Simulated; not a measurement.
# C₅H₁₂CdO: a spread of methods and bases

How do the results and run time of C₅H₁₂CdO respond when the settings are drawn wide?

Computed with an electronic-structure code, Gaussian basis. Level: the settings change from run to run.

1 further run of the same task is left out (for a known fault of the program).

## 1. The molecule

An earlier PBE0-D4 in a triple-zeta def2 set relaxation fixed the geometry. Cd takes a core potential in def2 sets; no spin-orbit term is included.

SMILES `[CH3][Cd][O]C(C)(C)C`, 19 atoms, charge 0, spin multiplicity 1.

Atoms are counted from 1 here; the program's logs count them from 0.

Bond lengths: C1–Cd2 2.088 Å, C1–H8 1.090 Å, C1–H9 1.091 Å, C1–H10 1.090 Å, Cd2–O3 1.982 Å, O3–C4 1.403 Å, C4–C5 1.526 Å, C4–C6 1.527 Å, C4–C7 1.527 Å, C5–H11 1.093 Å, C5–H12 1.092 Å, C5–H13 1.092 Å, C6–H14 1.092 Å, C6–H15 1.094 Å, C6–H16 1.097 Å, C7–H17 1.092 Å, C7–H18 1.094 Å, C7–H19 1.097 Å. Angles: Cd2–C1–H8 109.8°, Cd2–C1–H9 110.0°, Cd2–C1–H10 110.0°, H8–C1–H9 108.9°, H8–C1–H10 109.0°, H9–C1–H10 109.0°, C1–Cd2–O3 175.2°, Cd2–O3–C4 123.3°, O3–C4–C5 106.6°, O3–C4–C6 110.6°, O3–C4–C7 110.6°, C5–C4–C6 109.7°, C5–C4–C7 109.7°, C6–C4–C7 109.8°, C4–C5–H11 111.6°, C4–C5–H12 109.8°, C4–C5–H13 109.8°, H11–C5–H12 108.7° and more.

## 2. PBE-QIDH/ANO-RCC-VTZP

Set apart from the defaults: relativity set to scalar, high accuracy.

Input file in.yaml:

```yaml
crystal:
  periodic: [false, false, false]
  atoms:
    - {symbol: C, position_ang: [-2.417740, 3.168483, -0.087515]}
    - {symbol: Cd, position_ang: [-0.803349, 1.845158, -0.043952]}
    - {symbol: O, position_ang: [0.829185, 0.721951, -0.000535]}
    - {symbol: C, position_ang: [0.797944, -0.680179, 0.022553]}
    - {symbol: C, position_ang: [2.250398, -1.147651, 0.056626]}
    - {symbol: C, position_ang: [0.112705, -1.221901, -1.230035]}
    - {symbol: C, position_ang: [0.067830, -1.179939, 1.267290]}
    - {symbol: H, position_ang: [-3.311070, 2.675417, 0.297050]}
    - {symbol: H, position_ang: [-2.201358, 4.040657, 0.530291]}
    - {symbol: H, position_ang: [-2.605427, 3.495376, -1.110599]}
    - {symbol: H, position_ang: [2.322294, -2.238299, 0.076770]}
    - {symbol: H, position_ang: [2.778288, -0.777730, -0.824608]}
    - {symbol: H, position_ang: [2.746820, -0.747131, 0.942791]}
    - {symbol: H, position_ang: [0.608932, -0.834672, -2.122676]}
    - {symbol: H, position_ang: [0.129885, -2.314609, -1.268205]}
    - {symbol: H, position_ang: [-0.937543, -0.906764, -1.257352]}
    - {symbol: H, position_ang: [0.531174, -0.761599, 2.163587]}
    - {symbol: H, position_ang: [0.083974, -2.270683, 1.343278]}
    - {symbol: H, position_ang: [-0.982934, -0.865915, 1.245261]}
basis:
  gaussian: {orbitals: ANO-RCC-VTZP}
hamiltonian: {xc: {name: PBE-QIDH}, pseudopotentials: {relativity: scalar}}
accuracy: high
```

Command:

```console
$ dft run in.yaml --threads 2 --pin off --events-out ev --progress --plain --max-ram 32768MiB --backend cuda --devices 0, --max-vram 18GiB
```

The log of the run:

```text
Functional definition: PBE-QIDH
  name "PBE-QIDH"
  cite "Brémond, Sancho-García, Pérez-Jiménez & Adamo, J. Chem. Phys. 141, 031101 (2014) doi:10.1063/1.4890314"
  cite "Perdew, Burke & Ernzerhof, Phys. Rev. Lett. 77, 3865 (1996) doi:10.1103/PhysRevLett.77.3865"
  parameter a = 3^(-1/3)
  parameter c = 1/3
  exchange = (1 - a)*pbe_x + a*exact_x
  correlation = (1 - c)*pbe_c + c*(mp2_os + mp2_ss)
8085 factors; integrals over basis functions are off by at most 4.9e-9 eV
mean field evaluation 1: about -159592.2668 eV, gradient 6.7e1 eV
mean field evaluation 2: about -159593.1422 eV, gradient 6.7e1 eV
mean field evaluation 4: about -159602.6560 eV, gradient 1.2e1 eV
mean field evaluation 8: about -159602.9230 eV, gradient 1.2e0 eV
mean field evaluation 16: about -159602.9251 eV, gradient 5.5e-4 eV
mean field -159602.92508086 eV, -5865.2993139735 hartree, gradient 5.9e-8 eV, S^2 0.000000; 0 other end points of the search recorded, 0 dependent functions left out
20 core orbitals not correlated: weight in the atoms' cores, before any rotation towards them, 1.000 or more for the frozen orbitals, at most 0.000 for the correlated occupied ones
reference -159602.92508355 eV, -5865.2993140722 hartree; 29, 29 occupied and 367, 367 virtual orbitals, 8085 factors
second order -53.52311145 eV of doubles, -0.00000000 eV of singles
Total energy: -159620.76612070 eV, -5865.9549600944 hartree
Relativity: scalar
```

Run time: 2.8 min. Hardware: 1 × H100 (card shared with other runs) with 2 threads of AMD EPYC 7R13, shared host; peak host memory 7.2 GiB.

## 3. PBE/def2-mTZVP

This run has a grid of angular degree 11.

in.yaml, as its differences from that of step 2:

```diff
@@ -23,4 +23,4 @@
 basis:
-  gaussian: {orbitals: ANO-RCC-VTZP}
-hamiltonian: {xc: {name: PBE-QIDH}, pseudopotentials: {relativity: scalar}}
-accuracy: high
+  gaussian: {orbitals: def2-mTZVP, final_grid: {core_spheres: 5, valence_spheres: 4, degree: 11}}
+hamiltonian: {xc: {name: PBE}}
+output: {forces: true}
```

Command:

```console
$ dft run in.yaml --threads 2 --pin off --events-out ev --progress --plain --max-ram 32768MiB --backend cpu
```

The log of the run:

```text
Functional definition: PBE
  name "PBE"
  cite "Perdew, Burke & Ernzerhof, Phys. Rev. Lett. 77, 3865 (1996) doi:10.1103/PhysRevLett.77.3865"
  parent pbe
  parameter kappa = 0.804
  parameter beta = 0.06672455060314922
  exchange = pbe_x(kappa = kappa, mu = beta*pi^2/3)
  correlation = pbe_c(beta = beta)
1969 factors; their error is unknown
mean field evaluation 1: about -11952.4152 eV, gradient 1.2e2 eV
mean field evaluation 2: about -11776.0811 eV, gradient 2.6e2 eV
mean field evaluation 4: about -11984.9950 eV, gradient 1.7e1 eV
mean field evaluation 8: about -11985.7883 eV, gradient 2.8e-1 eV
mean field evaluation 16: about -11985.6422 eV, gradient 1.4e-2 eV
mean field -11985.64214785 eV, -440.4642247736 hartree, gradient 3.7e-5 eV, S^2 0.000000; 0 other end points of the search recorded, 0 dependent functions left out
the calculation of the forces begins
reference -11985.64218902 eV, -440.4642262865 hartree; 35, 35 occupied and 153, 153 virtual orbitals, 1969 factors
Total energy: -11985.64218902 eV, -440.4642262865 hartree
Atom 0 at    -2.417740     3.168483    -0.087515 Å, force     0.126563    -0.102241     0.178807 eV/Å
Atom 1 at    -0.803349     1.845158    -0.043952 Å, force    -0.391774     0.352187    -0.084375 eV/Å
Atom 2 at     0.829185     0.721951    -0.000535 Å, force     0.602825     0.719488    -0.007296 eV/Å
Atom 3 at     0.797944    -0.680179     0.022553 Å, force     0.025269    -0.553675     0.021225 eV/Å
Atom 4 at     2.250398    -1.147651     0.056626 Å, force     0.555785     0.110800     0.011071 eV/Å
Atom 5 at     0.112705    -1.221901    -1.230035 Å, force    -0.397745    -0.290903    -0.380022 eV/Å
Atom 6 at     0.067830    -1.179939     1.267290 Å, force    -0.411817    -0.268250     0.367939 eV/Å
Atom 7 at    -3.311070     2.675417     0.297050 Å, force    -0.166351    -0.118402     0.035453 eV/Å
Atom 8 at    -2.201358     4.040657     0.530291 Å, force     0.004553     0.176852     0.143089 eV/Å
Atom 9 at    -2.605427     3.495376    -1.110599 Å, force    -0.086663     0.167687    -0.323283 eV/Å
Atom 10 at     2.322294    -2.238299     0.076770 Å, force     0.008811    -0.314495     0.008880 eV/Å
Atom 11 at     2.778288    -0.777730    -0.824608 Å, force    -0.029964     0.076799    -0.135645 eV/Å
Atom 12 at     2.746820    -0.747131     0.942791 Å, force    -0.027469     0.090787     0.128504 eV/Å
Atom 13 at     0.608932    -0.834672    -2.122676 Å, force     0.128668     0.073251    -0.225500 eV/Å
Atom 14 at     0.129885    -2.314609    -1.268205 Å, force     0.022127    -0.186650     0.057208 eV/Å
Atom 15 at    -0.937543    -0.906764    -1.257352 Å, force    -0.063107     0.079683     0.122116 eV/Å
Atom 16 at     0.531174    -0.761599     2.163587 Å, force     0.119734     0.088423     0.251693 eV/Å
Atom 17 at     0.083974    -2.270683     1.343278 Å, force     0.024478    -0.181126    -0.044036 eV/Å
Atom 18 at    -0.982934    -0.865915     1.245261 Å, force    -0.043923     0.079785    -0.125828 eV/Å
Dipole moment:    -0.322760     0.077939    -0.007176 e Å
```

Wall time 6 s (2 threads of AMD EPYC 7R13, shared host).

Largest force 0.939 eV/Å, dipole 1.60 D.

## 4. r2SCAN50/def2-mTZVPP

Options: atoms shaken by 0.08 Å, the search for lower states set to off.

Input file in.yaml:

```yaml
crystal:
  periodic: [false, false, false]
  atoms:
    - {symbol: C, position_ang: [-2.485529, 2.999533, -0.097424]}
    - {symbol: Cd, position_ang: [-0.889607, 1.882003, -0.155722]}
    - {symbol: O, position_ang: [0.892982, 0.629339, -0.054816]}
    - {symbol: C, position_ang: [0.781726, -0.753358, 0.103671]}
    - {symbol: C, position_ang: [2.177220, -1.169941, -0.054075]}
    - {symbol: C, position_ang: [0.074986, -1.251671, -1.077511]}
    - {symbol: C, position_ang: [0.069918, -1.221432, 1.184842]}
    - {symbol: H, position_ang: [-3.384683, 2.546030, 0.311859]}
    - {symbol: H, position_ang: [-2.216888, 4.115741, 0.490585]}
    - {symbol: H, position_ang: [-2.552746, 3.523978, -1.172790]}
    - {symbol: H, position_ang: [2.404731, -2.227335, -0.018058]}
    - {symbol: H, position_ang: [2.775441, -0.878990, -0.859370]}
    - {symbol: H, position_ang: [2.783392, -0.627922, 0.927034]}
    - {symbol: H, position_ang: [0.690216, -0.773076, -2.087195]}
    - {symbol: H, position_ang: [0.118023, -2.410870, -1.146518]}
    - {symbol: H, position_ang: [-1.031470, -0.908615, -1.295221]}
    - {symbol: H, position_ang: [0.618679, -0.685659, 2.161369]}
    - {symbol: H, position_ang: [0.159039, -2.144144, 1.327282]}
    - {symbol: H, position_ang: [-1.025635, -0.914811, 1.214622]}
basis:
  gaussian: {orbitals: def2-mTZVPP}
hamiltonian: {xc: {name: r2SCAN50}}
scf: {lower_state_search: off}
```

The command is unchanged.

The log of the run:

```text
Functional definition: r2SCAN50
  name "r2SCAN50"
  cite "Bursch, Neugebauer, Ehlert & Grimme, J. Chem. Phys. 156, 134105 (2022) doi:10.1063/5.0086040"
  cite "Furness, Kaplan, Ning, Perdew & Sun, J. Phys. Chem. Lett. 11, 8208 (2020) doi:10.1021/acs.jpclett.0c02405"
  cite "Furness, Kaplan, Ning, Perdew & Sun, J. Phys. Chem. Lett. 11, 9248 (2020) doi:10.1021/acs.jpclett.0c03077"
  parent r2scan
  parameter a = 0.5
  parameter k0 = 0.174
  parameter k1 = 0.065
  parameter a1 = 4.9479
  exchange = (1 - a)*r2scan_x(k0 = k0, k1 = k1, a1 = a1) + a*exact_x
  correlation = r2scan_c
these checks for a lower state are left out or cut short: stability, starts, cluster_reference, orbital_swaps, neighbouring_geometries, increment
2474 factors; their error is unknown
mean field evaluation 1: about -11972.6790 eV, gradient 7.4e1 eV
mean field evaluation 2: about -11956.7997 eV, gradient 1.1e2 eV
mean field evaluation 4: about -11985.0025 eV, gradient 6.0e0 eV
mean field evaluation 8: about -11985.0844 eV, gradient 4.5e-1 eV
mean field evaluation 16: about -11985.2376 eV, gradient 1.3e-3 eV
mean field -11985.23762575 eV, -440.4493588605 hartree, gradient 5.3e-6 eV, S^2 0.000000; 0 other end points of the search recorded, 0 dependent functions left out
reference -11985.23763480 eV, -440.4493591930 hartree; 35, 35 occupied and 177, 177 virtual orbitals, 2474 factors
Total energy: -11985.23763480 eV, -440.4493591930 hartree
Checks for a lower state left out: stability, starts, cluster_reference, orbital_swaps, neighbouring_geometries, increment
```

It took 13 s on 2 threads of AMD EPYC 7R13, shared host.

## 5. HSE06/def2-TZVPP

Set apart from the defaults: charge +1, multiplicity 2, restricted open-shell orbitals, density fitting with def2-universal-jkfit, D4 dispersion, relativity set to none.

Input file in.yaml:

```yaml
crystal:
  periodic: [false, false, false]
  atoms:
    - {symbol: C, position_ang: [-2.417740, 3.168483, -0.087515]}
    - {symbol: Cd, position_ang: [-0.803349, 1.845158, -0.043952]}
    - {symbol: O, position_ang: [0.829185, 0.721951, -0.000535]}
    - {symbol: C, position_ang: [0.797944, -0.680179, 0.022553]}
    - {symbol: C, position_ang: [2.250398, -1.147651, 0.056626]}
    - {symbol: C, position_ang: [0.112705, -1.221901, -1.230035]}
    - {symbol: C, position_ang: [0.067830, -1.179939, 1.267290]}
    - {symbol: H, position_ang: [-3.311070, 2.675417, 0.297050]}
    - {symbol: H, position_ang: [-2.201358, 4.040657, 0.530291]}
    - {symbol: H, position_ang: [-2.605427, 3.495376, -1.110599]}
    - {symbol: H, position_ang: [2.322294, -2.238299, 0.076770]}
    - {symbol: H, position_ang: [2.778288, -0.777730, -0.824608]}
    - {symbol: H, position_ang: [2.746820, -0.747131, 0.942791]}
    - {symbol: H, position_ang: [0.608932, -0.834672, -2.122676]}
    - {symbol: H, position_ang: [0.129885, -2.314609, -1.268205]}
    - {symbol: H, position_ang: [-0.937543, -0.906764, -1.257352]}
    - {symbol: H, position_ang: [0.531174, -0.761599, 2.163587]}
    - {symbol: H, position_ang: [0.083974, -2.270683, 1.343278]}
    - {symbol: H, position_ang: [-0.982934, -0.865915, 1.245261]}
basis:
  gaussian: {orbitals: def2-TZVPP, fitting: {mean_field: def2-universal-jkfit}}
total_charge: 1
magnetization: {spin_polarized: false, initial_magnetization: 1}
hamiltonian: {xc: {name: HSE06}, dispersion: d4, pseudopotentials: {relativity: none}}
output: {forces: true}
```

Command:

```console
$ dft run in.yaml --threads 2 --pin off --events-out ev --progress --plain --max-ram 32768MiB --backend cuda --devices 0, --max-vram 18GiB
```

The log of the run:

```text
Functional definition: HSE06
  name "HSE06"
  cite "Heyd, Scuseria & Ernzerhof, J. Chem. Phys. 118, 8207 (2003) doi:10.1063/1.1564060"
  cite "Krukau, Vydrov, Izmaylov & Scuseria, J. Chem. Phys. 125, 224106 (2006) doi:10.1063/1.2404663"
  cite "Heyd & Scuseria, J. Chem. Phys. 120, 7274 (2004) doi:10.1063/1.1668634"
  cite "Ernzerhof & Perdew, J. Chem. Phys. 109, 3313 (1998) doi:10.1063/1.476928"
  cite "Perdew, Burke & Ernzerhof, Phys. Rev. Lett. 77, 3865 (1996) doi:10.1103/PhysRevLett.77.3865"
  parent pbe
  parameter a = 0.25
  parameter omega = 0.11/bohr
  # The whole range is PBE's own exchange, as in plane waves. The composition of these papers is wPBEh.
  exchange = pbe_x - a*pbe_x_sr(omega) + a*exact_x_sr(omega)
  correlation = pbe_c
923 factors; integrals over basis functions are off by at most 9.4e-1 eV
923 factors; integrals over basis functions are off by at most 1.8e-7 eV
mean field evaluation 1: about -11941.8728 eV, gradient 1.2e2 eV
mean field evaluation 2: about -11941.8726 eV, gradient 1.2e2 eV
mean field evaluation 4: about -11957.6772 eV, gradient 8.5e1 eV
mean field evaluation 8: about -11975.7739 eV, gradient 2.4e1 eV
mean field evaluation 16: about -11978.1087 eV, gradient 5.9e-3 eV
mean field evaluation 32: about -11972.3915 eV, gradient 4.2e1 eV
mean field evaluation 64: about -11977.9315 eV, gradient 1.8e0 eV
mean field -11978.10876104 eV, -440.1873779145 hartree, gradient 4.5e-6 eV, S^2 0.750000; 7 other end points of the search recorded, 0 dependent functions left out
the calculation of the forces begins
reference -11978.10881590 eV, -440.1873799305 hartree; 35, 34 occupied and 375, 376 virtual orbitals, 923 factors
Total energy: -11978.42485825 eV, -440.1989942727 hartree
Atom 0 at    -2.417740     3.168483    -0.087515 Å, force    -0.196564     0.050842     0.021277 eV/Å
Atom 1 at    -0.803349     1.845158    -0.043952 Å, force    -1.765149     1.509073    -0.053462 eV/Å
Atom 2 at     0.829185     0.721951    -0.000535 Å, force     0.692570    -1.987211     0.038157 eV/Å
Atom 3 at     0.797944    -0.680179     0.022553 Å, force     2.170227    -0.583915     0.058706 eV/Å
Atom 4 at     2.250398    -1.147651     0.056626 Å, force     0.078910     0.064935    -0.002017 eV/Å
Atom 5 at     0.112705    -1.221901    -1.230035 Å, force    -0.860628     0.610279    -0.779884 eV/Å
Atom 6 at     0.067830    -1.179939     1.267290 Å, force    -0.888712     0.634975     0.718472 eV/Å
Atom 7 at    -3.311070     2.675417     0.297050 Å, force     0.099499    -0.070973    -0.008570 eV/Å
Atom 8 at    -2.201358     4.040657     0.530291 Å, force     0.137259    -0.099074     0.001095 eV/Å
Atom 9 at    -2.605427     3.495376    -1.110599 Å, force     0.117240    -0.093456    -0.005626 eV/Å
Atom 10 at     2.322294    -2.238299     0.076770 Å, force    -0.061179     0.138301    -0.003666 eV/Å
Atom 11 at     2.778288    -0.777730    -0.824608 Å, force     0.017880    -0.070259     0.035089 eV/Å
Atom 12 at     2.746820    -0.747131     0.942791 Å, force     0.017477    -0.071554    -0.032405 eV/Å
Atom 13 at     0.608932    -0.834672    -2.122676 Å, force     0.005515    -0.074111     0.057596 eV/Å
Atom 14 at     0.129885    -2.314609    -1.268205 Å, force     0.187077     0.158827     0.343203 eV/Å
Atom 15 at    -0.937543    -0.906764    -1.257352 Å, force     0.022115    -0.094848    -0.063172 eV/Å
Atom 16 at     0.531174    -0.761599     2.163587 Å, force     0.006499    -0.076952    -0.054780 eV/Å
Atom 17 at     0.083974    -2.270683     1.343278 Å, force     0.198850     0.147589    -0.339309 eV/Å
Atom 18 at    -0.982934    -0.865915     1.245261 Å, force     0.021114    -0.092468     0.069298 eV/Å
Dipole moment:     0.111885    -0.536415     0.009739 e Å
```

Run time: 21 s. Hardware: 1 × H100 (card shared with other runs) with 2 threads of AMD EPYC 7R13, shared host.

Largest force 2.323 eV/Å.

## 6. r2SCAN0/def2-SVP

in.yaml, as its differences from that of step 5:

```diff
@@ -23,6 +23,4 @@
 basis:
-  gaussian: {orbitals: def2-TZVPP, fitting: {mean_field: def2-universal-jkfit}}
-total_charge: 1
-magnetization: {spin_polarized: false, initial_magnetization: 1}
-hamiltonian: {xc: {name: HSE06}, dispersion: d4, pseudopotentials: {relativity: none}}
+  gaussian: {orbitals: def2-SVP}
+hamiltonian: {xc: {name: r2SCAN0}}
 output: {forces: true}
```

Command:

```console
$ dft run in.yaml --threads 2 --pin off --events-out ev --progress --plain --max-ram 32768MiB --backend cpu
```

The log of the run:

```text
Functional definition: r2SCAN0
  name "r2SCAN0"
  cite "Bursch, Neugebauer, Ehlert & Grimme, J. Chem. Phys. 156, 134105 (2022) doi:10.1063/5.0086040"
  cite "Furness, Kaplan, Ning, Perdew & Sun, J. Phys. Chem. Lett. 11, 8208 (2020) doi:10.1021/acs.jpclett.0c02405"
  cite "Furness, Kaplan, Ning, Perdew & Sun, J. Phys. Chem. Lett. 11, 9248 (2020) doi:10.1021/acs.jpclett.0c03077"
  parent r2scan
  parameter a = 0.25
  parameter k0 = 0.174
  parameter k1 = 0.065
  parameter a1 = 4.9479
  exchange = (1 - a)*r2scan_x(k0 = k0, k1 = k1, a1 = a1) + a*exact_x
  correlation = r2scan_c
1809 factors; integrals over basis functions are off by at most 1.2e-3 eV
mean field evaluation 1: about -11967.3550 eV, gradient 7.7e1 eV
mean field evaluation 2: about -11947.2790 eV, gradient 1.2e2 eV
mean field evaluation 4: about -11981.5886 eV, gradient 5.2e0 eV
mean field evaluation 8: about -11982.1412 eV, gradient 1.0e0 eV
mean field evaluation 16: about -11982.1451 eV, gradient 3.1e-4 eV
mean field -11982.14510835 eV, -440.3357109421 hartree, gradient 8.1e-6 eV, S^2 0.000000; 0 other end points of the search recorded, 0 dependent functions left out
the calculation of the forces begins
reference -11982.14512134 eV, -440.3357114197 hartree; 35, 35 occupied and 140, 140 virtual orbitals, 1809 factors
Total energy: -11982.14512134 eV, -440.3357114197 hartree
Atom 0 at    -2.417740     3.168483    -0.087515 Å, force     0.214121    -0.178168     0.001827 eV/Å
Atom 1 at    -0.803349     1.845158    -0.043952 Å, force     0.062132    -0.019186     0.004826 eV/Å
Atom 2 at     0.829185     0.721951    -0.000535 Å, force    -0.157049    -0.165963    -0.001770 eV/Å
Atom 3 at     0.797944    -0.680179     0.022553 Å, force     0.120073     0.202247     0.000872 eV/Å
Atom 4 at     2.250398    -1.147651     0.056626 Å, force    -0.142783    -0.010012    -0.002698 eV/Å
Atom 5 at     0.112705    -1.221901    -1.230035 Å, force     0.052288     0.042507     0.120113 eV/Å
Atom 6 at     0.067830    -1.179939     1.267290 Å, force     0.055405     0.039463    -0.122574 eV/Å
Atom 7 at    -3.311070     2.675417     0.297050 Å, force    -0.144701    -0.044741     0.050711 eV/Å
Atom 8 at    -2.201358     4.040657     0.530291 Å, force     0.008259     0.135239     0.088741 eV/Å
Atom 9 at    -2.605427     3.495376    -1.110599 Å, force    -0.050401     0.060008    -0.142439 eV/Å
Atom 10 at     2.322294    -2.238299     0.076770 Å, force     0.022348    -0.133239     0.002479 eV/Å
Atom 11 at     2.778288    -0.777730    -0.824608 Å, force     0.057520     0.062523    -0.099515 eV/Å
Atom 12 at     2.746820    -0.747131     0.942791 Å, force     0.052802     0.065568     0.098863 eV/Å
Atom 13 at     0.608932    -0.834672    -2.122676 Å, force     0.062815     0.050961    -0.113838 eV/Å
Atom 14 at     0.129885    -2.314609    -1.268205 Å, force    -0.006926    -0.129639    -0.015542 eV/Å
Atom 15 at    -0.937543    -0.906764    -1.257352 Å, force    -0.128491     0.048318    -0.011116 eV/Å
Atom 16 at     0.531174    -0.761599     2.163587 Å, force     0.057718     0.054247     0.114002 eV/Å
Atom 17 at     0.083974    -2.270683     1.343278 Å, force    -0.007593    -0.128885     0.020263 eV/Å
Atom 18 at    -0.982934    -0.865915     1.245261 Å, force    -0.127536     0.048752     0.006794 eV/Å
Dipole moment:    -0.350894     0.074085    -0.006686 e Å
```

Run time: 25 s. Hardware: 2 threads of AMD EPYC 7R13, shared host.

Largest force 0.279 eV/Å, dipole 1.72 D.

(Part 1 of 2 ends here.)
